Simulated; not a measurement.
**LiPb: structure types compared**

Which of 2 starting structures gives the lowest energy for LiPb? Each is relaxed alike.

Computed with an electronic-structure code (DFT PBE, scalar-relativistic, plane waves, PAW, unless a step's input says otherwise).

**1. The structure to begin with**

Symmetry: P3_221, No. 154, trigonal system. The conventional cell has a = 4.069 Å, b = 4.069 Å, c = 9.323 Å, α = 90.00°, β = 90.00°, γ = 120.00°. Li (site symmetry 2) is surrounded by 2 Pb at 2.32 Å. Around Pb (site symmetry 2) lie 2 Li at 2.32 Å.

As a file:

```xyz
6
Lattice="4.0694 0.0000 0.0000 -2.0347 3.5242 0.0000 0.0000 0.0000 9.3229" Properties=species:S:1:pos:R:3 pbc="T T T"
Li    2.9292    0.0000    6.2153
Li   -1.4646    2.5368    3.1076
Li    0.5701    0.9875    0.0000
Pb    1.9896    0.0000    1.5538
Pb   -0.9948    1.7230    7.7691
Pb    1.0399    1.8012    4.6615
```

This is candidate A: cinnabar type (P3_221, No. 154).

**2. Probe: one point at the start (candidate A)**

input.yaml reads:

```yaml
crystal:
  lattice:
    - [4.0694480979, 0.0, 0.0]
    - [-2.034724049, 3.5242454322, 0.0]
    - [0.0, 0.0, 9.3229095679]
  atoms:
    - { symbol: Li, position: [0.7198, 0.0, 0.6666666667] }
    - { symbol: Li, position: [0.0, 0.7198, 0.3333333333] }
    - { symbol: Li, position: [0.2802, 0.2802, 0.0] }
    - { symbol: Pb, position: [0.4889, 0.0, 0.1666666667] }
    - { symbol: Pb, position: [0.0, 0.4889, 0.8333333333] }
    - { symbol: Pb, position: [0.5111, 0.5111, 0.5] }
basis:
  ecutwfc: 420
kpoints:
  mp_grid: { grid: [6, 6, 2] }
hamiltonian:
  xc: pbe
scf:
  occupations: { method: gaussian, width: 0.1 }
  lower_state_search: "off"
output:
  forces: true
  stress: true
  eigenvalues: true
```

Launch:

```
$ dft run input.yaml --threads 1 --pin off --max-ram 2560MiB --backend cpu --events-out ev --progress --plain --runs-dir out
```

The log of the run, cut to the lines that bear on the results:

```text
Warning: RAYON_NUM_THREADS=1 ignored (pool sized by the plan → 1); use --threads N
[...]
Pseudopotentials: kind: paw
Pseudopotential: Li, paw, valence charge 3, recommended cutoff 420 eV (normal), Li.paw
Pseudopotential: Pb, paw, valence charge 14, recommended cutoff 420 eV (normal), Pb.paw
Functional definition: PBE
[...]
Crystal: 6 atoms, lattice volume = 133.707 Å³
Basis set: ecut = 420 eV, 2599 PW (Γ), exchange–correlation on 60×60×128 points (8 copies of the dense FFT grid, shifted against one another)
Bands: 32, of which v1, the nominal top of the filled ones, is band 26 counted from 1 (25 counted from 0)
Symmetry: 6 space group operations
Space group: P3221 (ITA 154), of the structure as read, at distance tolerance 5.1e-5 Å
[...]
SCF converged after 6 iterations
Free energy (F): -36331.024948 eV
[...]
E sigma→0 (E₀):  -36331.016944 eV
Entropy (-TS):   -0.016007 eV (-2.668 meV/atom)
Fermi energy:    8.085072 eV
[...]
--- Forces (eV/Å), atoms counted from 1 ---
  atom   1  Li    -0.04249014    -0.00000000    -0.00000000
  atom   2  Li     0.02124507    -0.03679754    -0.00000000
  atom   3  Li     0.02124507     0.03679754     0.00000000
  atom   4  Pb     2.40684010     0.00000000     0.00000000
  atom   5  Pb    -1.20342005     2.08438467    -0.00000000
  atom   6  Pb    -1.20342005    -2.08438467    -0.00000000
[...]
--- Stress (GPa, compression-positive) ---
        6.148180      -0.000000       0.000000
       -0.000000       6.148180       0.000000
        0.000000       0.000000      11.080666
  P = ⅓ Tr σ = 7.7923 GPa (77.923 kbar)
--- Band table (eV; the first three rows and the last of 14) ---
[...]
```

Wall time 5.8 s (1 thread of Intel Xeon Platinum 8488C (Sapphire Rapids), shared host); peak memory 0.39 GiB.

From the probe: pressure 7.8 GPa, largest force 2.41 eV/Å, gap on this mesh none (metal). Stress or forces are large, so a loose relaxation on a coarse mesh comes first.

**3. Coarse relaxation (candidate A)**

Edit input.yaml of step 2 so:

```diff
@@ -25 +25,6 @@
   eigenvalues: true
+relax:
+  adjacent_minimum: "off"
+  f_tol: 0.04
+  max_steps: 70
+  cell: { stress_tol: 0.4 }
```

Launch:

```
$ dft run input.yaml --threads 1 --pin off --max-ram 2560MiB --backend cpu --events-out ev --progress --plain --runs-dir out
```

The log of the run:

```text
Warning: RAYON_NUM_THREADS=1 ignored (pool sized by the plan → 1); use --threads N
Engine: dft, x86_64-unknown-linux-gnu
Pseudopotentials: kind: paw
Pseudopotential: Li, paw, valence charge 3, recommended cutoff 420 eV (normal), Li.paw
Pseudopotential: Pb, paw, valence charge 14, recommended cutoff 420 eV (normal), Pb.paw
Functional definition: PBE
  parameter kappa = 0.804
  parameter beta = 0.06672455060314922
  exchange = pbe_x(kappa = kappa, mu = beta*pi^2/3)
  correlation = pbe_c(beta = beta)
Crystal: 6 atoms, lattice volume = 133.707 Å³
Basis set: ecut = 420 eV, 2599 PW (Γ), exchange–correlation on 60×60×128 points (8 copies of the dense FFT grid, shifted against one another)
Bands: 32, of which v1, the nominal top of the filled ones, is band 26 counted from 1 (25 counted from 0)
Symmetry: 6 space group operations
Space group: P3221 (ITA 154), of the structure as read, at distance tolerance 5.1e-5 Å
k-points: 14 of 72 (time reversal used)
Non-local potential: Li, projectors of the file, l = 0: 3, l = 1: 2, l = 2: 1
Non-local potential: Pb, projectors of the file, l = 0: 2, l = 1: 2, l = 2: 2, l = 3: 2
PAW form: soft (Blöchl's): semilocal exchange-correlation on the pseudo side does not see the compensation charge
PAW one-centre angular grid: Li, 110 points (default); XC on 64 Gauss nodes
PAW one-centre angular grid: Pb, 590 points (default); XC on 64 Gauss nodes
Initial density: superposition of atomic densities (neutral atoms: chi_scale 0, normalization atom), corrected by the library's trained network
Initial wavefunctions: pseudopotential atomic-orbital guess
Functional: x = pbe(κ = 0.804, μ = 0.2195149727645171), c = pbe(β = 0.06672455060314922)
SCF iter   1: F=—  HF=-36331.025119 eV  |F-HF|=—  |Δ(HF+E_count)|=         —  Δρ=1.73e-3  dr2=4.28e-3  ethr=1.77e-3  ⟨swp⟩=8.6  Hψ=2491  notcnv=0
preconditioner: auto → Resta (q_TF=auto, 2.323 Å⁻¹)  ε∞=2.9  [insulator: Δε(μ)=0.111 eV  Ē_g=15.469 eV  σ=0.100 eV  W_gap=0.57  n_scr=36 (ndim 8)  ℏωp=21.5 eV  f_vac=0.000  D(μ)=3.21/eV (n_scr^D=24)  ε∞_Penn≈2.9]
SCF iter   2: F=—  HF=-36331.024770 eV  |F-HF|=—  |Δ(HF+E_count)|=   3.49e-4  Δρ=1.01e-3  dr2=1.42e-3  ethr=8.39e-6  ⟨swp⟩=1.6  Hψ=579  notcnv=0  defer=1
SCF iter   3: F=—  HF=-36331.024938 eV  |F-HF|=—  |Δ(HF+E_count)|=   1.68e-4  Δρ=1.19e-4  dr2=1.87e-5  ethr=2.78e-6  ⟨swp⟩=2.3  Hψ=568  notcnv=0  defer=1
SCF iter   4: F=—  HF=-36331.024946 eV  |F-HF|=—  |Δ(HF+E_count)|=   7.92e-6  Δρ=4.95e-5  dr2=3.04e-6  ethr=3.67e-8  ⟨swp⟩=2.0  Hψ=726  notcnv=0  defer=1
iter 5 did not close the SCF: its close was put off for the readings that it lacked (scf_convergence_deferred on its scf_iter line)
SCF iter   5: F=-36331.024948 eV  HF=-36331.024948 eV  |F-HF|=1.39e-8  |Δ(HF+E_count)|=   1.40e-6  Δρ=6.89e-6  dr2=4.98e-8  ethr=5.96e-9  ⟨swp⟩=2.1  Hψ=545  notcnv=0  defer=1
SCF iter   6: F=-36331.024948 eV  HF=-36331.024948 eV  |F-HF|=2.69e-10  |Δ(HF+E_count)|=   5.52e-9  Δρ=1.66e-6  dr2=3.59e-9  ethr=9.76e-11  ⟨swp⟩=7.1  Hψ=2048  notcnv=0
SCF 1 converged in 6 iterations: F = -36331.024948 eV  dr2 = 3.59e-9
relax step   1: F+E_penalty+E_count = -36331.02494777 eV  Δ(F+E_penalty+E_count) = +0.000e0 eV  max|allowed force component| = 2.407e0 eV/Å  Δτ_max = 0.0000 Å  P = +7.792 GPa  Ω = 133.707 Å³  (6 SCF iters, dr2 threshold 1.00e-7 eV, accepted)
Crystal: 6 atoms, lattice volume = 139.490 Å³
Basis set: ecut = 420 eV, 2695 PW (Γ), exchange–correlation on 60×60×128 points (8 copies of the dense FFT grid, shifted against one another)
Initial density: handed on by an earlier stage of this run
Initial wavefunctions: those handed on with the density
iter 1 solved again at ethr=8.30e-5 eV; its pass at ethr=3.10e-3 eV (dr2=4.23e-2 eV) is discarded
SCF iter   1: F=—  HF=-36332.368955 eV  |F-HF|=—  |Δ(HF+E_count)|=         —  Δρ=8.41e-3  dr2=4.38e-2  ethr=8.30e-5  ⟨swp⟩=1.5  Hψ=2621  notcnv=0
preconditioner: auto → Kerker (q_TF=auto, 2.307 Å⁻¹)  [metal: Δε(μ)=0.052 eV  Ē_g=15.423 eV  σ=0.100 eV  W_gap=0.27  n_scr=36 (ndim 8)  ℏωp=21.1 eV  f_vac=0.000  D(μ)=4.18/eV (n_scr^D=36)]
SCF iter   2: F=—  HF=-36332.356882 eV  |F-HF|=—  |Δ(HF+E_count)|=   1.21e-2  Δρ=4.32e-3  dr2=1.26e-2  ethr=8.30e-5  ⟨swp⟩=2.0  Hψ=658  notcnv=0
SCF iter   3: F=—  HF=-36332.354469 eV  |F-HF|=—  |Δ(HF+E_count)|=   2.41e-3  Δρ=7.39e-4  dr2=8.43e-4  ethr=2.48e-5  ⟨swp⟩=2.0  Hψ=739  notcnv=0
SCF iter   4: F=—  HF=-36332.354514 eV  |F-HF|=—  |Δ(HF+E_count)|=   4.46e-5  Δρ=1.48e-4  dr2=5.42e-5  ethr=1.65e-6  ⟨swp⟩=2.1  Hψ=533  notcnv=0
SCF iter   5: F=—  HF=-36332.354528 eV  |F-HF|=—  |Δ(HF+E_count)|=   1.38e-5  Δρ=4.66e-5  dr2=4.53e-6  ethr=1.06e-7  ⟨swp⟩=2.1  Hψ=562  notcnv=0
SCF iter   6: F=-36332.354527 eV  HF=-36332.354527 eV  |F-HF|=1.99e-8  |Δ(HF+E_count)|=   1.81e-7  Δρ=1.38e-5  dr2=3.20e-7  ethr=1.18e-9  ⟨swp⟩=7.5  Hψ=2130  notcnv=0
SCF 2 converged in 6 iterations: F = -36332.354527 eV  dr2 = 3.20e-7
relax step   2: F+E_penalty+E_count = -36332.35452736 eV  Δ(F+E_penalty+E_count) = -1.330e0 eV  max|allowed force component| = 1.411e0 eV/Å  Δτ_max = 0.1949 Å  P = +3.528 GPa  Ω = 139.490 Å³  energy of the carried Pulay correction = -5.497e-4 eV  (6 SCF iters, dr2 threshold 6.00e-7 eV, accepted)
Crystal: 6 atoms, lattice volume = 141.810 Å³
Basis set: ecut = 420 eV, 2709 PW (Γ), exchange–correlation on 60×60×128 points (8 copies of the dense FFT grid, shifted against one another)
iter 1 solved again at ethr=8.37e-5 eV; its pass at ethr=3.10e-3 eV (dr2=4.27e-2 eV) is discarded
SCF iter   1: F=—  HF=-36333.035942 eV  |F-HF|=—  |Δ(HF+E_count)|=         —  Δρ=8.46e-3  dr2=4.26e-2  ethr=8.37e-5  ⟨swp⟩=1.1  Hψ=2612  notcnv=0
preconditioner: auto → Kerker (q_TF=auto, 2.301 Å⁻¹)  [metal: Δε(μ)=0.072 eV  Ē_g=15.298 eV  σ=0.100 eV  W_gap=0.38  n_scr=36 (ndim 8)  ℏωp=20.9 eV  f_vac=0.000  D(μ)=4.93/eV (n_scr^D=36)]
SCF iter   2: F=—  HF=-36333.027113 eV  |F-HF|=—  |Δ(HF+E_count)|=   8.83e-3  Δρ=4.40e-3  dr2=1.36e-2  ethr=8.36e-5  ⟨swp⟩=2.0  Hψ=658  notcnv=0
SCF iter   3: F=—  HF=-36333.025293 eV  |F-HF|=—  |Δ(HF+E_count)|=   1.82e-3  Δρ=6.63e-4  dr2=9.17e-4  ethr=2.66e-5  ⟨swp⟩=2.1  Hψ=759  notcnv=0
SCF iter   4: F=—  HF=-36333.025238 eV  |F-HF|=—  |Δ(HF+E_count)|=   5.58e-5  Δρ=1.59e-4  dr2=6.42e-5  ethr=1.80e-6  ⟨swp⟩=2.5  Hψ=554  notcnv=0
SCF iter   5: F=—  HF=-36333.025246 eV  |F-HF|=—  |Δ(HF+E_count)|=   8.39e-6  Δρ=5.35e-5  dr2=6.53e-6  ethr=1.26e-7  ⟨swp⟩=2.4  Hψ=793  notcnv=0
SCF iter   6: F=-36333.025246 eV  HF=-36333.025246 eV  |F-HF|=9.32e-8  |Δ(HF+E_count)|=   4.62e-7  Δρ=1.37e-5  dr2=3.31e-7  ethr=1.18e-9  ⟨swp⟩=5.1  Hψ=2190  notcnv=0
SCF 3 converged in 6 iterations: F = -36333.025246 eV  dr2 = 3.31e-7
relax step   3: F+E_penalty+E_count = -36333.02524572 eV  Δ(F+E_penalty+E_count) = -6.707e-1 eV  max|allowed force component| = 6.724e-1 eV/Å  Δτ_max = 0.1948 Å  P = +1.597 GPa  Ω = 141.810 Å³  energy of the carried Pulay correction = -7.597e-4 eV  (6 SCF iters, dr2 threshold 6.00e-7 eV, accepted)
[... from here on, the SCF cycles and remarks between the steps are left out ...]
relax step   4: F+E_penalty+E_count = -36333.31704755 eV  Δ(F+E_penalty+E_count) = -2.918e-1 eV  max|allowed force component| = 3.349e-1 eV/Å  Δτ_max = 0.1345 Å  P = +1.170 GPa  Ω = 141.635 Å³  energy of the carried Pulay correction = -7.440e-4 eV  (6 SCF iters, dr2 threshold 6.00e-7 eV, accepted)
relax step   5: F+E_penalty+E_count = -36333.58143175 eV  Δ(F+E_penalty+E_count) = -2.644e-1 eV  max|allowed force component| = 2.283e-1 eV/Å  Δτ_max = 0.1283 Å  P = +0.717 GPa  Ω = 142.135 Å³  energy of the carried Pulay correction = -7.886e-4 eV  (5 SCF iters, dr2 threshold 6.00e-7 eV, accepted)
relax step   6: F+E_penalty+E_count = -36333.88475006 eV  Δ(F+E_penalty+E_count) = -3.033e-1 eV  max|allowed force component| = 1.784e-1 eV/Å  Δτ_max = 0.0615 Å  P = +0.383 GPa  Ω = 141.581 Å³  energy of the carried Pulay correction = -7.392e-4 eV  (5 SCF iters, dr2 threshold 6.00e-7 eV, accepted)
relax step   7: F+E_penalty+E_count = -36334.24367145 eV  Δ(F+E_penalty+E_count) = -3.589e-1 eV  max|allowed force component| = 1.174e-1 eV/Å  Δτ_max = 0.0500 Å  P = +0.143 GPa  Ω = 139.978 Å³  energy of the carried Pulay correction = -5.943e-4 eV  (5 SCF iters, dr2 threshold 6.00e-7 eV, accepted)
relax step   8: F+E_penalty+E_count = -36334.51685952 eV  Δ(F+E_penalty+E_count) = -2.732e-1 eV  max|allowed force component| = 1.016e-1 eV/Å  Δτ_max = 0.0423 Å  P = +0.100 GPa  Ω = 137.650 Å³  energy of the carried Pulay correction = -3.790e-4 eV  (5 SCF iters, dr2 threshold 6.00e-7 eV, accepted)
relax step   9: F+E_penalty+E_count = -36334.68893293 eV  Δ(F+E_penalty+E_count) = -1.721e-1 eV  max|allowed force component| = 3.229e-2 eV/Å  Δτ_max = 0.0311 Å  P = +0.420 GPa  Ω = 134.623 Å³  energy of the carried Pulay correction = -8.968e-5 eV  (6 SCF iters, dr2 threshold 6.00e-7 eV, accepted)
relax step  10: F+E_penalty+E_count = -36334.79840120 eV  Δ(F+E_penalty+E_count) = -1.095e-1 eV  max|allowed force component| = 5.641e-2 eV/Å  Δτ_max = 0.0066 Å  P = +0.664 GPa  Ω = 131.931 Å³  energy of the carried Pulay correction = +1.768e-4 eV  (5 SCF iters, dr2 threshold 6.00e-7 eV, accepted)
relax step  11: F+E_penalty+E_count = -36334.78806983 eV  Δ(F+E_penalty+E_count) = +1.033e-2 eV  max|allowed force component| = 2.135e-3 eV/Å  Δτ_max = 0.0164 Å  P = -0.760 GPa  Ω = 133.822 Å³  energy of the carried Pulay correction = -1.136e-5 eV  (5 SCF iters, dr2 threshold 6.00e-7 eV, rejected (line search))
relax step  12: F+E_penalty+E_count = -36334.81687351 eV  Δ(F+E_penalty+E_count) = -1.847e-2 eV  max|allowed force component| = 1.422e-3 eV/Å  Δτ_max = 0.0153 Å  P = +0.145 GPa  Ω = 132.612 Å³  energy of the carried Pulay correction = +1.085e-4 eV  (6 SCF iters, accepted)
relax step  13: F+E_penalty+E_count = -36334.90241713 eV  Δ(F+E_penalty+E_count) = -8.554e-2 eV  max|allowed force component| = 1.428e-3 eV/Å  Δτ_max = 0.0000 Å  P = +1.255 GPa  Ω = 132.612 Å³  stress off target by 1.83e0 GPa  SCF on the basis re-selected at this cell (its energy is not comparable with the rows above)  (5 SCF iters)
relax step  14: F+E_penalty+E_count = -36334.93292193 eV  Δ(F+E_penalty+E_count) = -3.050e-2 eV  max|allowed force component| = 3.012e-3 eV/Å  Δτ_max = 0.0017 Å  P = +0.547 GPa  Ω = 135.137 Å³  energy of the carried Pulay correction = -2.406e-4 eV  (4 SCF iters, dr2 threshold 6.00e-7 eV, accepted)
relax step  15: F+E_penalty+E_count = -36334.93511916 eV  Δ(F+E_penalty+E_count) = -2.197e-3 eV  max|allowed force component| = 3.593e-3 eV/Å  Δτ_max = 0.0013 Å  P = -0.276 GPa  Ω = 138.495 Å³  energy of the carried Pulay correction = -5.482e-4 eV  (4 SCF iters, dr2 threshold 6.00e-7 eV, accepted)
relax step  16: F+E_penalty+E_count = -36334.93723551 eV  Δ(F+E_penalty+E_count) = -2.116e-3 eV  max|allowed force component| = 1.420e-3 eV/Å  Δτ_max = 0.0012 Å  P = +0.024 GPa  Ω = 137.242 Å³  energy of the carried Pulay correction = -4.350e-4 eV  (4 SCF iters, dr2 threshold 6.00e-7 eV, accepted)
iter 1 solved again at ethr=1.60e-7 eV; its pass at ethr=3.10e-3 eV (dr2=8.18e-5 eV) is discarded
SCF iter   1: F=—  HF=-36334.937611 eV  |F-HF|=—  |Δ(HF+E_count)|=         —  Δρ=9.56e-5  dr2=8.56e-7  ethr=1.60e-7  ⟨swp⟩=3.1  Hψ=3487  notcnv=0
preconditioner: auto → Resta (q_TF=auto, 2.313 Å⁻¹)  ε∞=2.9  [insulator: Δε(μ)=0.156 eV  Ē_g=15.360 eV  σ=0.100 eV  W_gap=0.53  n_scr=22 (ndim 8)  ℏωp=21.3 eV  f_vac=0.000  D(μ)=2.49/eV (n_scr^D=20)  ε∞_Penn≈2.9]
SCF iter   2: F=—  HF=-36334.937649 eV  |F-HF|=—  |Δ(HF+E_count)|=   3.75e-5  Δρ=4.80e-5  dr2=2.03e-7  ethr=1.68e-9  ⟨swp⟩=2.0  Hψ=804  notcnv=0
SCF iter   3: F=—  HF=-36334.937670 eV  |F-HF|=—  |Δ(HF+E_count)|=   2.16e-5  Δρ=4.80e-6  dr2=4.15e-9  ethr=3.98e-10  ⟨swp⟩=2.0  Hψ=805  notcnv=0
SCF iter   4: F=-36334.937671 eV  HF=-36334.937671 eV  |F-HF|=9.39e-10  |Δ(HF+E_count)|=   1.84e-7  Δρ=4.61e-7  dr2=2.12e-10  ethr=7.53e-12  ⟨swp⟩=6.5  Hψ=1707  notcnv=0
SCF 17 converged in 4 iterations: F = -36334.937671 eV  dr2 = 2.12e-10
relax step  17: F+E_penalty+E_count = -36334.93767066 eV  Δ(F+E_penalty+E_count) = -4.351e-4 eV  max|allowed force component| = 1.412e-3 eV/Å  Δτ_max = 0.0000 Å  P = +0.024 GPa  Ω = 137.242 Å³  stress off target by 6.67e-2 GPa  SCF on the basis re-selected at this cell (its energy is not comparable with the rows above)  (4 SCF iters)
basis re-selected at this cell: Δ(F+E_penalty+E_count) = -4.351e-4 eV, ΔP = -0.001 GPa vs the last step (what re-selecting the basis moved, of the pressure what is left beyond the Pulay correction that the steps carried, after the strain that the cell walked since its last selection, with what the two solves' SCF thresholds leave and, on support functions, any second-order correction that the steps lacked; it is no measure of the basis error at this ecutwfc). This SCF's stress stands 6.67e-2 GPa from its target on what of the cell is left free (relax.cell.stress_tol is 4.00e-1 GPa) and its largest allowed force component is 1.41e-3 eV/Å (relax.f_tol is 4.00e-2 eV/Å): within both
SCF converged after 4 iterations
Free energy (F): -36334.937671 eV
Harris-Foulkes:  -36334.937671 eV  (|F-HF|=9.39e-10)
Internal energy: -36334.925236 eV  (E = F + TS)
E sigma→0 (E₀):  -36334.931453 eV
Entropy (-TS):   -0.012435 eV (-2.073 meV/atom)
Fermi energy:    7.875238 eV
--- Per-component energies (eV) ---
  E_band       = -445.534327
  E_kinetic    = 934.355766
  E_local      = -3801.111164  (includes V_loc(G=0)·N_el)
  E_nonlocal   = 948.544929
  E_hartree    = 1479.989612
  E_xc         = -693.266234
  E_vxc        = -437.763038  (∫ρ·V_xc dr)
  E_paw        = -31283.871837  (= ΣΔE_a)
  E_vpaw       = -1049.540194  (= ΣTr[D̂ρ^β])
  E_aug_tail   = 0.000178  (compensation charges beyond the density's cutoff)
  E_ewald      = -3919.566485
  E_smearing   = -0.012435  (= −TS)
  E_closure    = 0.000000  (closes the sum)
  Σ components = -36334.937671   (vs F -36334.937671, Δ=0.00e0)
--- Forces (eV/Å), atoms counted from 1 ---
  atom   1  Li     0.00013429     0.00000000     0.00000000
  atom   2  Li    -0.00006714     0.00011630     0.00000000
  atom   3  Li    -0.00006714    -0.00011630    -0.00000000
  atom   4  Pb    -0.00141210    -0.00000000     0.00000000
  atom   5  Pb     0.00070605    -0.00122292    -0.00000000
  atom   6  Pb     0.00070605     0.00122292     0.00000000
  max |Σ_I F_I| component: 1.08e-19 eV/Å
--- Stress (GPa, compression-positive) ---
        0.066680      -0.000000       0.000000
        0.000000       0.066680      -0.000000
        0.000000      -0.000000      -0.062535
  P = ⅓ Tr σ = 0.0236 GPa (0.236 kbar)
--- Band table (eV; the first three rows and the last of 14) ---
  k-point 0: bands = ["-38.8377", "-38.8355", "-38.8355", "-8.9809", "-8.9809", "-8.8764", "-8.8764", "-8.8680", "-8.8680", "-8.8680", "-8.8679", "-8.7663", "-8.7585", "-8.7585", "-8.7316", "-8.7314", "-8.7314", "-8.7313", "-2.4505", "0.4731", "0.4731", "7.0797", "7.0797", "7.3105", "7.3117", "7.3117", "7.3130", "10.1096", "10.1124", "10.1124", "12.3435", "12.3442"]
  k-point 1: bands = ["-38.8369", "-38.8369", "-38.8348", "-8.9173", "-8.9097", "-8.9097", "-8.9001", "-8.8999", "-8.8999", "-8.8998", "-8.8019", "-8.8019", "-8.7924", "-8.7924", "-8.7924", "-8.7924", "-8.6439", "-8.6439", "-1.6581", "-1.6581", "2.0507", "7.3241", "7.3314", "7.3314", "8.4587", "8.4607", "8.4607", "8.4623", "8.4623", "8.4630", "10.3633", "10.3680"]
  k-point 2: bands = ["-38.8375", "-38.8356", "-38.8356", "-8.9702", "-8.9538", "-8.8966", "-8.8791", "-8.8733", "-8.8537", "-8.8484", "-8.8416", "-8.7918", "-8.7840", "-8.7751", "-8.7686", "-8.7636", "-8.7039", "-8.6878", "-2.2728", "0.3876", "0.4811", "5.5463", "6.1912", "6.2571", "7.9578", "8.6174", "8.9226", "9.6864", "9.8942", "9.9150", "11.1315", "11.5629"]
  k-point 13: bands = ["-38.8362", "-38.8362", "-38.8362", "-8.8919", "-8.8916", "-8.8916", "-8.8536", "-8.8535", "-8.8535", "-8.8482", "-8.8482", "-8.8482", "-8.7907", "-8.7907", "-8.7907", "-8.7442", "-8.7442", "-8.7442", "-0.4506", "-0.4506", "-0.4490", "4.5252", "4.5252", "4.5254", "9.4201", "9.4204", "9.4204", "10.3486", "10.3505", "10.3505", "12.6020", "12.6020"]
--- Relaxed structure (15 steps of the walk, 14 accepted, 2 SCFs on fresh bases) ---
  F+E_penalty+E_count = -36334.93767066 eV   max|allowed force component| = 1.412e-3 eV/Å   (the final SCF, on the basis selected at the relaxed cell)
  cell:  # Å, volume = 137.2422 Å³
    - [5.057192546720325, 3.587444018683068e-11, -4.8328548267848206e-17]
    - [-2.5285962733912304, 4.379657217271186, 2.416427413392411e-17]
    - [-1.1071837610589625e-16, -7.854012373276299e-28, 6.196379977765729]
  atoms:
    - { symbol: Li, position: [0.666563433228755, -2.9685158201372672e-18, 0.6666666666666667] }
    - { symbol: Li, position: [1.7383120338941564e-16, 0.6665634332287551, 0.33333333333333337] }
    - { symbol: Li, position: [0.3334365667712451, 0.33343656677124517, 1.4895108967674697e-18] }
    - { symbol: Pb, position: [0.666774481931892, -3.815345069318964e-18, 0.16666666666666669] }
    - { symbol: Pb, position: [-9.277792822341024e-17, 0.6667744819318918, 0.8333333333333334] }
    - { symbol: Pb, position: [0.3332255180681082, 0.3332255180681082, 0.5] }
```

It took 90 s on 1 thread of Intel Xeon Platinum 8488C (Sapphire Rapids), shared host; peak memory 0.41 GiB.

Relaxation path:

```csv
step,energy from step 1 (eV/cell),largest force component (eV/Å),pressure (GPa),volume (Å³)
1,0.0000,2.4068,7.79,133.71
2,-1.3296,1.4112,3.53,139.49
3,-2.0003,0.6724,1.60,141.81
4,-2.2921,0.3349,1.17,141.63
5,-2.5565,0.2283,0.72,142.13
6,-2.8598,0.1784,0.38,141.58
7,-3.2187,0.1174,0.14,139.98
8,-3.4919,0.1016,0.10,137.65
9,-3.6640,0.0323,0.42,134.62
10,-3.7735,0.0564,0.66,131.93
11,-3.7631,0.0021,-0.76,133.82
12,-3.7919,0.0014,0.14,132.61
13,-3.8775,0.0014,1.26,132.61
14,-3.9080,0.0030,0.55,135.14
15,-3.9102,0.0036,-0.28,138.50
16,-3.9123,0.0014,0.02,137.24
17,-3.9127,0.0014,0.02,137.24
```

Step 1 is the start. Steps 13, 17 each repeat the geometry before them on a plane-wave basis chosen anew, so the energy can jump there without any move. Step 11 was tried and not accepted.

|  | before | after | change |
| --- | --- | --- | --- |
| a (Å) | 4.069 | 5.057 | +24.3 % |
| b (Å) | 4.069 | 5.057 | +24.3 % |
| c (Å) | 9.323 | 6.196 | -33.5 % |
| volume (Å³/atom) | 22.28 | 22.87 | +2.6 % |
| shortest distance (Å) | 2.325 | 3.097 | +33.2 % |
| space group (0.01 Å) | P3_221 | Pm-3m | changed |

Forces and stress were held to the start's 6 operations: a distortion of lower symmetry was not tested.

(Part 1 of 3 ends here.)
